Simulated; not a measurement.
**YAl3: energies, forces and stress near the listed structure**

A set of self-consistent runs on YAl3 under moves of single atoms, further strains and shifts, swapped elements, distortions that keep the symmetry, to map its energy surface near the listed cell.

Program: an electronic-structure code. Level of theory: DFT PBE, scalar-relativistic, plane waves, PAW. These are calculated values, not measurements.

## (1) The structure to begin with

It takes space group Pm-3m (No. 221, cubic). Conventional cell: a = 4.240 Å, b = 4.240 Å, c = 4.240 Å, α = 90.00°, β = 90.00°, γ = 90.00°. Around Y (site symmetry m-3m) lie 12 Al at 3.00 Å. Al (site symmetry 4/mmm) is surrounded by 4 Y at 3.00 Å and 8 Al at 3.00 Å.

As a file:

```cif
data_structure
_symmetry_space_group_name_H-M 'P 1'
_symmetry_Int_Tables_number 1
_cell_length_a 4.2400
_cell_length_b 4.2400
_cell_length_c 4.2400
_cell_angle_alpha 90.000
_cell_angle_beta 90.000
_cell_angle_gamma 90.000
_cell_volume 76.23
loop_
_atom_site_label
_atom_site_type_symbol
_atom_site_fract_x
_atom_site_fract_y
_atom_site_fract_z
_atom_site_occupancy
Y1 Y 0.00000 0.00000 0.00000 1
Al1 Al 0.00000 0.50000 0.50000 1
Al2 Al 0.50000 0.50000 0.00000 1
Al3 Al 0.50000 0.00000 0.50000 1
```

The structure comes from the Materials Project (structure only).

## (2) One element swapped, cell strained: Al → Sc, first probe

The change: Sc takes all sites of Al, and lengths are scaled by 1.159 as a first guess of the size; strain xx, yy, zz, yz, xz, xy = +2.6, +2.6, +2.6, +0.0, +0.0, +0.0 %.

File input.yaml:

```yaml
crystal:
  lattice:
    - [5.043767962, 0.0, 0.0]
    - [0.0, 5.043767962, 0.0]
    - [0.0, 0.0, 5.043767962]
  atoms:
    - { symbol: "Y", position: [0.0, 0.0, 0.0] }
    - { symbol: Sc, position: [0.0, 0.5, 0.5] }
    - { symbol: Sc, position: [0.5, 0.5, 0.0] }
    - { symbol: Sc, position: [0.5, 0.0, 0.5] }
basis:
  ecutwfc: 420
kpoints:
  mp_grid: { grid: [4, 4, 4] }
hamiltonian:
  xc: pbe
scf:
  occupations: { method: gaussian, width: 0.1 }
output:
  forces: true
  stress: true
  eigenvalues: true
```

What it wrote:

```text
[... 32 lines left out ...]
SCF 1 converged in 7 iterations: F = -10255.338945 eV  dr2 = 5.30e-9
SCF converged after 7 iterations
Free energy (F): -10255.338945 eV
Harris-Foulkes:  -10255.338945 eV  (|F-HF|=1.00e-10)
Internal energy: -10255.288659 eV  (E = F + TS)
E sigma→0 (E₀):  -10255.313802 eV
Entropy (-TS):   -0.050286 eV (-12.571 meV/atom)
Fermi energy:    7.427799 eV
--- Per-component energies (eV) ---
  E_band       = -727.425284
  E_kinetic    = 1073.700153
  E_local      = -3455.736976  (includes V_loc(G=0)·N_el)
  E_nonlocal   = 297.938864
  E_hartree    = 1167.305282
  E_xc         = -480.254527
  E_vxc        = -578.299428  (∫ρ·V_xc dr)
  E_paw        = -5690.583077  (= ΣΔE_a)
  E_vpaw       = -399.639326  (= ΣTr[D̂ρ^β])
  E_aug_tail   = 0.000033  (compensation charges beyond the density's cutoff)
  E_ewald      = -3167.658410
  E_smearing   = -0.050286  (= −TS)
  E_closure    = 0.000000  (closes the sum)
  Σ components = -10255.338945   (vs F -10255.338945, Δ=0.00e0)
--- Forces (eV/Å), atoms counted from 1 ---
  atom   1  Y     -0.00000000    -0.00000000     0.00000000
  atom   2  Sc     0.00000000     0.00000000     0.00000000
  atom   3  Sc     0.00000000     0.00000000     0.00000000
  atom   4  Sc     0.00000000    -0.00000000    -0.00000000
  max |Σ_I F_I| component: 5.38e-29 eV/Å
--- Stress (GPa, compression-positive) ---
       -6.619403       0.000000       0.000000
       -0.000000      -6.619403       0.000000
        0.000000      -0.000000      -6.619403
  P = ⅓ Tr σ = -6.6194 GPa (-66.194 kbar)
--- Band table (eV; the first three rows and the last of 10) ---
  k-point 0: bands = ["-42.6707", "-42.6528", "-42.6528", "-35.3873", "-21.3038", "-21.3038", "-21.3038", "-21.2464", "-21.2464", "-21.2464", "-21.1971", "-21.1971", "-21.1971", "-15.3578", "-15.3578", "-15.3578", "2.7212", "6.0380", "6.0380", "6.3935", "6.9301", "6.9301", "6.9301", "8.6918", "8.6918", "8.6918", "8.7915"]
  k-point 1: bands = ["-42.6684", "-42.6551", "-42.6528", "-35.3873", "-21.2952", "-21.2952", "-21.2896", "-21.2492", "-21.2492", "-21.2470", "-21.2121", "-21.2027", "-21.2027", "-15.3632", "-15.3584", "-15.3584", "3.1575", "5.6844", "6.3415", "6.6073", "7.0780", "7.0780", "7.1424", "8.2555", "8.2555", "8.3757", "8.4141"]
  k-point 2: bands = ["-42.6647", "-42.6588", "-42.6528", "-35.3872", "-21.2834", "-21.2834", "-21.2639", "-21.2551", "-21.2551", "-21.2477", "-21.2387", "-21.2085", "-21.2085", "-15.3685", "-15.3590", "-15.3590", "4.2948", "4.3821", "6.7648", "7.0423", "7.4527", "7.4527", "7.6216", "7.6216", "7.7008", "7.7164", "8.6613"]
  k-point 9: bands = ["-42.6587", "-42.6587", "-42.6587", "-35.3869", "-21.3260", "-21.3016", "-21.3016", "-21.3016", "-21.2110", "-21.2110", "-21.2110", "-21.1943", "-21.1943", "-15.3630", "-15.3630", "-15.3630", "5.6842", "5.6842", "5.6842", "6.0249", "7.2957", "7.5161", "7.5161", "7.5161", "8.5200", "8.5200", "8.5200"]
```

Wall time 1.4 s (1 thread of an x86-64 CPU, shared host); peak memory 0.42 GiB.

## (3) Substitution of an element, cell strained: Al → Sc

input.yaml: that of step 2 with these lines changed.

```diff
@@ -13,3 +13,3 @@
 kpoints:
-  mp_grid: { grid: [4, 4, 4] }
+  mp_grid: { grid: [8, 8, 8] }
 hamiltonian:
```

What it wrote:

```text
Warning: RAYON_NUM_THREADS=1 ignored (pool sized by the plan → 1); use --threads N
Engine: dft, x86_64-unknown-linux-gnu
Pseudopotentials: kind: paw
Pseudopotential: Y, paw, valence charge 11, recommended cutoff 420 eV (normal), Y.paw
Pseudopotential: Sc, paw, valence charge 11, recommended cutoff 420 eV (normal), Sc.paw
Functional definition: PBE
  parameter kappa = 0.804
  parameter beta = 0.06672455060314922
  exchange = pbe_x(kappa = kappa, mu = beta*pi^2/3)
  correlation = pbe_c(beta = beta)
Crystal: 4 atoms, lattice volume = 128.311 Å³
Basis set: ecut = 420 eV, 2517 PW (Γ), exchange–correlation on 72×72×72 points (8 copies of the dense FFT grid, shifted against one another)
Bands: 27, of which v1, the nominal top of the filled ones, is band 22 counted from 1 (21 counted from 0)
Symmetry: 48 space group operations
Space group: Pm-3m (ITA 221), of the structure as read, at distance tolerance 5.0e-5 Å
k-points: 35 of 512
Non-local potential: Y, projectors of the file, l = 0: 3, l = 1: 2, l = 2: 2, l = 3: 1
Non-local potential: Sc, projectors of the file, l = 0: 3, l = 1: 2, l = 2: 3, l = 3: 1
PAW form: soft (Blöchl's): semilocal exchange-correlation on the pseudo side does not see the compensation charge
PAW one-centre angular grid: Y, 590 points (default); XC on 64 Gauss nodes
PAW one-centre angular grid: Sc, 590 points (default); XC on 64 Gauss nodes
Initial density: superposition of atomic densities (neutral atoms: chi_scale 0, normalization atom), corrected by the library's trained network
Initial wavefunctions: pseudopotential atomic-orbital guess
Functional: x = pbe(κ = 0.804, μ = 0.2195149727645171), c = pbe(β = 0.06672455060314922)
SCF iter   1: F=—  HF=-10255.332918 eV  |F-HF|=—  |Δ(HF+E_count)|=         —  Δρ=1.59e-3  dr2=4.27e-3  ethr=1.77e-3  ⟨swp⟩=5.1  Hψ=3982  notcnv=0
preconditioner: auto → Kerker (q_TF=auto, 2.283 Å⁻¹)  [metal: Δε(μ)=0.004 eV  Ē_g=1.803 eV  σ=0.100 eV  W_gap=0.02  n_scr=26 (ndim 8)  ℏωp=11.4 eV  f_vac=0.000  D(μ)=10.23/eV (n_scr^D=122)]
SCF iter   2: F=—  HF=-10255.335020 eV  |F-HF|=—  |Δ(HF+E_count)|=   2.10e-3  Δρ=1.01e-3  dr2=1.12e-3  ethr=9.71e-6  ⟨swp⟩=2.0  Hψ=1401  notcnv=0
SCF iter   3: F=—  HF=-10255.335154 eV  |F-HF|=—  |Δ(HF+E_count)|=   1.33e-4  Δρ=5.23e-4  dr2=3.66e-4  ethr=2.54e-6  ⟨swp⟩=1.0  Hψ=946  notcnv=0
SCF iter   4: F=—  HF=-10255.335189 eV  |F-HF|=—  |Δ(HF+E_count)|=   3.60e-5  Δρ=8.19e-5  dr2=1.83e-5  ethr=8.32e-7  ⟨swp⟩=2.0  Hψ=1155  notcnv=0
SCF iter   5: F=—  HF=-10255.335033 eV  |F-HF|=—  |Δ(HF+E_count)|=   1.56e-4  Δρ=3.07e-5  dr2=2.63e-6  ethr=4.16e-8  ⟨swp⟩=2.0  Hψ=1131  notcnv=0
SCF iter   6: F=—  HF=-10255.335033 eV  |F-HF|=—  |Δ(HF+E_count)|=   5.65e-7  Δρ=1.03e-5  dr2=2.84e-7  ethr=5.98e-9  ⟨swp⟩=2.1  Hψ=1128  notcnv=0
SCF iter   7: F=-10255.335033 eV  HF=-10255.335033 eV  |F-HF|=2.80e-10  |Δ(HF+E_count)|=   3.12e-8  Δρ=2.37e-6  dr2=7.21e-9  ethr=2.27e-10  ⟨swp⟩=4.3  Hψ=2933  notcnv=0
SCF 1 converged in 7 iterations: F = -10255.335033 eV  dr2 = 7.21e-9
SCF converged after 7 iterations
Free energy (F): -10255.335033 eV
Harris-Foulkes:  -10255.335033 eV  (|F-HF|=2.80e-10)
Internal energy: -10255.284485 eV  (E = F + TS)
E sigma→0 (E₀):  -10255.309759 eV
Entropy (-TS):   -0.050548 eV (-12.637 meV/atom)
Fermi energy:    7.378231 eV
--- Per-component energies (eV) ---
  E_band       = -727.655100
  E_kinetic    = 1073.631123
  E_local      = -3455.372148  (includes V_loc(G=0)·N_el)
  E_nonlocal   = 297.866450
  E_hartree    = 1167.047852
  E_xc         = -480.249707
  E_vxc        = -578.292176  (∫ρ·V_xc dr)
  E_paw        = -5690.549679  (= ΣΔE_a)
  E_vpaw       = -399.584231  (= ΣTr[D̂ρ^β])
  E_aug_tail   = 0.000033  (compensation charges beyond the density's cutoff)
  E_ewald      = -3167.658410
  E_smearing   = -0.050548  (= −TS)
  E_closure    = -0.000000  (closes the sum)
  Σ components = -10255.335033   (vs F -10255.335033, Δ=0.00e0)
--- Forces (eV/Å), atoms counted from 1 ---
  atom   1  Y     -0.00000000     0.00000000     0.00000000
  atom   2  Sc     0.00000000     0.00000000     0.00000000
  atom   3  Sc     0.00000000    -0.00000000    -0.00000000
  atom   4  Sc     0.00000000    -0.00000000     0.00000000
  max |Σ_I F_I| component: 1.01e-28 eV/Å
--- Stress (GPa, compression-positive) ---
       -6.583848      -0.000000       0.000000
        0.000000      -6.583848       0.000000
        0.000000       0.000000      -6.583848
  P = ⅓ Tr σ = -6.5838 GPa (-65.838 kbar)
--- Band table (eV; the first three rows and the last of 35) ---
  k-point 0: bands = ["-42.6820", "-42.6641", "-42.6641", "-35.3813", "-21.3144", "-21.3144", "-21.3144", "-21.2578", "-21.2578", "-21.2578", "-21.2073", "-21.2073", "-21.2073", "-15.3518", "-15.3518", "-15.3518", "2.7207", "6.0382", "6.0382", "6.3868", "6.9268", "6.9268", "6.9268", "8.6862", "8.6862", "8.6862", "8.7902"]
  k-point 1: bands = ["-42.6814", "-42.6647", "-42.6641", "-35.3813", "-21.3121", "-21.3121", "-21.3107", "-21.2584", "-21.2584", "-21.2579", "-21.2112", "-21.2089", "-21.2089", "-15.3534", "-15.3520", "-15.3520", "2.8316", "5.9975", "6.1195", "6.4153", "6.9638", "6.9638", "6.9809", "8.6016", "8.6119", "8.6119", "8.6177"]
  k-point 2: bands = ["-42.6797", "-42.6664", "-42.6641", "-35.3813", "-21.3058", "-21.3058", "-21.3003", "-21.2605", "-21.2605", "-21.2584", "-21.2222", "-21.2129", "-21.2129", "-15.3572", "-15.3524", "-15.3524", "3.1570", "5.6837", "6.3419", "6.6021", "7.0748", "7.0748", "7.1389", "8.2527", "8.2527", "8.3707", "8.4099"]
  k-point 34: bands = ["-42.6700", "-42.6700", "-42.6700", "-35.3810", "-21.3355", "-21.3129", "-21.3129", "-21.3129", "-21.2224", "-21.2224", "-21.2224", "-21.2038", "-21.2038", "-15.3570", "-15.3570", "-15.3570", "5.6820", "5.6820", "5.6820", "6.0243", "7.2896", "7.5177", "7.5177", "7.5177", "8.5122", "8.5122", "8.5122"]
```

Run time: 3.5 s. Hardware: 1 thread of an x86-64 CPU, shared host; peak memory 0.49 GiB.

## (4) One atom moved

What differs from the listed cell: atom 1 (Y) moved by 0.38 Å.

File input.yaml:

```yaml
crystal:
  lattice:
    - [4.24003056, 0.0, 0.0]
    - [0.0, 4.24003056, 0.0]
    - [0.0, 0.0, 4.24003056]
  atoms:
    - { symbol: "Y", position: [-0.0262710371, -0.0459808007, 0.0708367536] }
    - { symbol: Al, position: [0.0, 0.5, 0.5] }
    - { symbol: Al, position: [0.5, 0.5, 0.0] }
    - { symbol: Al, position: [0.5, 0.0, 0.5] }
basis:
  ecutwfc: 420
kpoints:
  mp_grid: { grid: [10, 10, 10] }
hamiltonian:
  xc: pbe
scf:
  occupations: { method: gaussian, width: 0.1 }
output:
  forces: true
  stress: true
  eigenvalues: true
```

What it wrote:

```text
Warning: RAYON_NUM_THREADS=1 ignored (pool sized by the plan → 1); use --threads N
[... 3 set-up lines as earlier in the session ...]
Pseudopotential: Al, paw, valence charge 3, recommended cutoff 420 eV (normal), Al.paw
[... 5 set-up lines as earlier in the session ...]
Crystal: 4 atoms, lattice volume = 76.227 Å³
Basis set: ecut = 420 eV, 1503 PW (Γ), exchange–correlation on 60×60×60 points (8 copies of the dense FFT grid, shifted against one another)
Bands: 14, of which v1, the nominal top of the filled ones, is band 10 counted from 1 (9 counted from 0)
Symmetry: 1 space group operations
Space group: P1 (ITA 1), of the structure as read, at distance tolerance 4.2e-5 Å
k-points: 504 of 1000 (time reversal used)
[... 1 set-up line as earlier in the session ...]
Non-local potential: Al, projectors of the file, l = 0: 2, l = 1: 2, l = 2: 1
[... 2 set-up lines as earlier in the session ...]
PAW one-centre angular grid: Al, 110 points (default); XC on 64 Gauss nodes
[... 3 set-up lines as earlier in the session ...]
SCF iter   1: F=—  HF=-5462.125425 eV  |F-HF|=—  |Δ(HF+E_count)|=         —  Δρ=2.24e-3  dr2=8.99e-3  ethr=1.77e-3  ⟨swp⟩=5.5  Hψ=42702  notcnv=0
preconditioner: auto → Kerker (q_TF=auto, 2.183 Å⁻¹)  [metal: Δε(μ)=0.020 eV  Ē_g=5.567 eV  σ=0.100 eV  W_gap=0.11  n_scr=18 (ndim 8)  ℏωp=14.7 eV  f_vac=0.000  D(μ)=0.99/eV (n_scr^D=6)]
SCF iter   2: F=—  HF=-5462.123937 eV  |F-HF|=—  |Δ(HF+E_count)|=   1.49e-3  Δρ=1.39e-3  dr2=3.27e-3  ethr=4.49e-5  ⟨swp⟩=1.0  Hψ=11093  notcnv=0
SCF iter   3: F=—  HF=-5462.123159 eV  |F-HF|=—  |Δ(HF+E_count)|=   7.77e-4  Δρ=2.02e-4  dr2=5.04e-5  ethr=1.64e-5  ⟨swp⟩=2.0  Hψ=9903  notcnv=0
SCF iter   4: F=—  HF=-5462.123331 eV  |F-HF|=—  |Δ(HF+E_count)|=   1.72e-4  Δρ=3.95e-5  dr2=9.59e-7  ethr=2.52e-7  ⟨swp⟩=2.2  Hψ=10183  notcnv=0
iter 5 did not close the SCF: its close was put off for the readings that it lacked (scf_convergence_deferred on its scf_iter line)
SCF iter   5: F=-5462.123331 eV  HF=-5462.123331 eV  |F-HF|=5.52e-9  |Δ(HF+E_count)|=   2.60e-7  Δρ=6.72e-6  dr2=3.35e-8  ethr=4.80e-9  ⟨swp⟩=2.7  Hψ=11112  notcnv=0
SCF iter   6: F=-5462.123331 eV  HF=-5462.123331 eV  |F-HF|=3.46e-11  |Δ(HF+E_count)|=   1.01e-8  Δρ=1.14e-6  dr2=9.83e-10  ethr=1.67e-10  ⟨swp⟩=2.2  Hψ=23435  notcnv=0
SCF 1 converged in 6 iterations: F = -5462.123331 eV  dr2 = 9.83e-10
SCF converged after 6 iterations
Free energy (F): -5462.123331 eV
Harris-Foulkes:  -5462.123331 eV  (|F-HF|=3.46e-11)
Internal energy: -5462.118284 eV  (E = F + TS)
E sigma→0 (E₀):  -5462.120808 eV
Entropy (-TS):   -0.005047 eV (-1.262 meV/atom)
Fermi energy:    9.116620 eV
--- Per-component energies (eV) ---
  E_band       = -75.345686
  E_kinetic    = 377.736493
  E_local      = -704.006991  (includes V_loc(G=0)·N_el)
  E_nonlocal   = 82.177528
  E_hartree    = 260.860412
  E_xc         = -294.106207
  E_vxc        = -288.133523  (∫ρ·V_xc dr)
  E_paw        = -4227.990802  (= ΣΔE_a)
  E_vpaw       = -64.839885  (= ΣTr[D̂ρ^β])
  E_aug_tail   = -0.000003  (compensation charges beyond the density's cutoff)
  E_ewald      = -956.788714
  E_smearing   = -0.005047  (= −TS)
  E_closure    = -0.000000  (closes the sum)
  Σ components = -5462.123331   (vs F -5462.123331, Δ=0.00e0)
--- Forces (eV/Å), atoms counted from 1 ---
  atom   1  Y      1.26421229     2.19192838    -3.26360626
  atom   2  Al    -0.04182294    -1.18429496     1.60761089
  atom   3  Al    -0.55978925    -0.91483759     0.18600295
  atom   4  Al    -0.66259798    -0.09279280     1.46999092
  max |Σ_I F_I| component: 3.02e-6 eV/Å
--- Stress (GPa, compression-positive) ---
        4.094839       0.531526      -0.996216
        0.531526       4.366644      -1.902167
       -0.996216      -1.902167       4.602390
  P = ⅓ Tr σ = 4.3546 GPa (43.546 kbar)
--- Band table (eV; the first three rows and the last of 504) ---
  k-point 0: bands = ["-32.5927", "-12.7872", "-12.7540", "-12.7346", "-0.2091", "6.1568", "6.2004", "7.6768", "7.7107", "7.7766", "10.5962", "10.6663", "10.8064", "10.9510"]
  k-point 1: bands = ["-32.5924", "-12.7913", "-12.7533", "-12.7390", "-0.1155", "5.7628", "6.2279", "7.6418", "7.6657", "8.0365", "10.5021", "10.5880", "10.9616", "11.2055"]
  k-point 2: bands = ["-32.5916", "-12.8066", "-12.7518", "-12.7456", "0.1603", "4.8617", "6.4330", "7.5701", "7.5915", "8.5411", "10.3423", "10.4520", "11.0918", "11.4418"]
  k-point 503: bands = ["-32.5833", "-12.8562", "-12.8248", "-12.8025", "4.2007", "4.2526", "4.2810", "5.0504", "6.9323", "6.9443", "7.0371", "10.8812", "12.6647", "12.8703"]
```

Wall time 25 s (1 thread of an x86-64 CPU, shared host); peak memory 0.87 GiB.

## (5) A distortion of lower symmetry

The change: strain xx, yy, zz, yz, xz, xy = -3.7, -3.6, -3.7, -2.0, +0.4, +2.0 %; atoms moved by 0.10 Å root mean square, at most 0.11 Å.

File input.yaml:

```yaml
crystal:
  lattice:
    - [4.0831494293, 0.0848006112, 0.0167057204]
    - [0.0848006112, 4.0891278724, -0.0848006112]
    - [0.0167057204, -0.0848006112, 4.0831494293]
  atoms:
    - { symbol: "Y", position: [-0.0086182667, 0.0227257242, 0.0086182667] }
    - { symbol: Al, position: [0.0140649575, 0.4877260383, 0.5171283642] }
    - { symbol: Al, position: [0.4828716358, 0.4877260383, -0.0140649575] }
    - { symbol: Al, position: [0.5116816734, 0.0018221992, 0.4883183266] }
basis:
  ecutwfc: 420
kpoints:
  mp_grid: { grid: [10, 10, 10] }
hamiltonian:
  xc: pbe
scf:
  occupations: { method: gaussian, width: 0.1 }
output:
  forces: true
  stress: true
  eigenvalues: true
```

What it wrote:

```text
Warning: RAYON_NUM_THREADS=1 ignored (pool sized by the plan → 1); use --threads N
[... 9 set-up lines as earlier in the session ...]
Crystal: 4 atoms, lattice volume = 68.114 Å³
Basis set: ecut = 420 eV, 1327 PW (Γ), exchange–correlation on 60×60×60 points (8 copies of the dense FFT grid, shifted against one another)
Bands: 14, of which v1, the nominal top of the filled ones, is band 10 counted from 1 (9 counted from 0)
Symmetry: 2 space group operations
Space group: Cm (ITA 8), of the structure as read, at distance tolerance 4.1e-5 Å
k-points: 282 of 1000 (time reversal used)
[... 8 set-up lines as earlier in the session ...]
SCF iter   1: F=—  HF=-5462.271135 eV  |F-HF|=—  |Δ(HF+E_count)|=         —  Δρ=2.34e-3  dr2=7.84e-3  ethr=1.77e-3  ⟨swp⟩=5.4  Hψ=23972  notcnv=0
preconditioner: auto → Kerker (q_TF=auto, 2.224 Å⁻¹)  [metal: Δε(μ)=0.039 eV  Ē_g=6.033 eV  σ=0.100 eV  W_gap=0.22  n_scr=18 (ndim 8)  ℏωp=15.6 eV  f_vac=0.000  D(μ)=0.71/eV (n_scr^D=0)]
SCF iter   2: F=—  HF=-5462.269551 eV  |F-HF|=—  |Δ(HF+E_count)|=   1.58e-3  Δρ=1.46e-3  dr2=3.04e-3  ethr=3.92e-5  ⟨swp⟩=1.0  Hψ=6207  notcnv=0
SCF iter   3: F=—  HF=-5462.268641 eV  |F-HF|=—  |Δ(HF+E_count)|=   9.09e-4  Δρ=1.73e-4  dr2=2.47e-5  ethr=1.52e-5  ⟨swp⟩=2.1  Hψ=5439  notcnv=0
SCF iter   4: F=—  HF=-5462.268577 eV  |F-HF|=—  |Δ(HF+E_count)|=   6.48e-5  Δρ=3.79e-5  dr2=1.02e-6  ethr=1.23e-7  ⟨swp⟩=2.1  Hψ=5644  notcnv=0
iter 5 did not close the SCF: its close was put off for the readings that it lacked (scf_convergence_deferred on its scf_iter line)
SCF iter   5: F=-5462.268577 eV  HF=-5462.268577 eV  |F-HF|=3.33e-9  |Δ(HF+E_count)|=   3.06e-8  Δρ=7.59e-6  dr2=3.36e-8  ethr=5.09e-9  ⟨swp⟩=2.8  Hψ=6224  notcnv=0
SCF iter   6: F=-5462.268577 eV  HF=-5462.268577 eV  |F-HF|=8.55e-11  |Δ(HF+E_count)|=   6.41e-9  Δρ=9.52e-7  dr2=5.12e-10  ethr=1.68e-10  ⟨swp⟩=2.2  Hψ=12709  notcnv=0
SCF 1 converged in 6 iterations: F = -5462.268577 eV  dr2 = 5.12e-10
SCF converged after 6 iterations
Free energy (F): -5462.268577 eV
Harris-Foulkes:  -5462.268577 eV  (|F-HF|=8.55e-11)
Internal energy: -5462.264912 eV  (E = F + TS)
E sigma→0 (E₀):  -5462.266744 eV
Entropy (-TS):   -0.003665 eV (-0.916 meV/atom)
Fermi energy:    10.382820 eV
--- Per-component energies (eV) ---
  E_band       = -49.367015
  E_kinetic    = 385.135692
  E_local      = -654.166319  (includes V_loc(G=0)·N_el)
  E_nonlocal   = 83.069087
  E_hartree    = 247.219617
  E_xc         = -297.257801
  E_vxc        = -292.313829  (∫ρ·V_xc dr)
  E_paw        = -4228.737509  (= ΣΔE_a)
  E_vpaw       = -65.530865  (= ΣTr[D̂ρ^β])
  E_aug_tail   = -0.000004  (compensation charges beyond the density's cutoff)
  E_ewald      = -997.527676
  E_smearing   = -0.003665  (= −TS)
  E_closure    = 0.000000  (closes the sum)
  Σ components = -5462.268577   (vs F -5462.268577, Δ=0.00e0)
--- Forces (eV/Å), atoms counted from 1 ---
  atom   1  Y      0.55401655    -1.83423949    -0.55401655
  atom   2  Al    -0.36951867     1.01907966    -0.31546657
  atom   3  Al     0.31546657     1.01907966     0.36951867
  atom   4  Al    -0.49996713    -0.20391412     0.49996713
  max |Σ_I F_I| component: 5.70e-6 eV/Å
--- Stress (GPa, compression-positive) ---
       14.091211      -3.685495      -0.463226
       -3.685495      13.487104       3.685495
       -0.463226       3.685495      14.091211
  P = ⅓ Tr σ = 13.8898 GPa (138.898 kbar)
--- Band table (eV; the first three rows and the last of 282) ---
  k-point 0: bands = ["-30.9570", "-11.1854", "-11.1669", "-11.1666", "0.5265", "7.3451", "7.3533", "8.7423", "8.9725", "9.2750", "11.8700", "12.1052", "12.1339", "12.4083"]
  k-point 1: bands = ["-30.9564", "-11.1950", "-11.1718", "-11.1653", "0.6322", "6.9188", "7.4273", "8.7556", "9.0332", "9.2958", "11.8966", "12.0106", "12.1908", "12.6998"]
  k-point 2: bands = ["-30.9549", "-11.2330", "-11.1715", "-11.1619", "0.9423", "5.9976", "7.6400", "8.6682", "8.9445", "9.7075", "11.7072", "11.9595", "12.3631", "13.2639"]
  k-point 281: bands = ["-30.9401", "-11.2903", "-11.2769", "-11.2736", "4.9156", "5.2934", "5.6295", "6.0040", "8.0403", "8.2379", "8.6094", "12.5503", "14.4761", "14.5045"]
```

Wall time 13 s (1 thread of an x86-64 CPU, shared host); peak memory 0.63 GiB.

(Continued in part 2 of 2.)
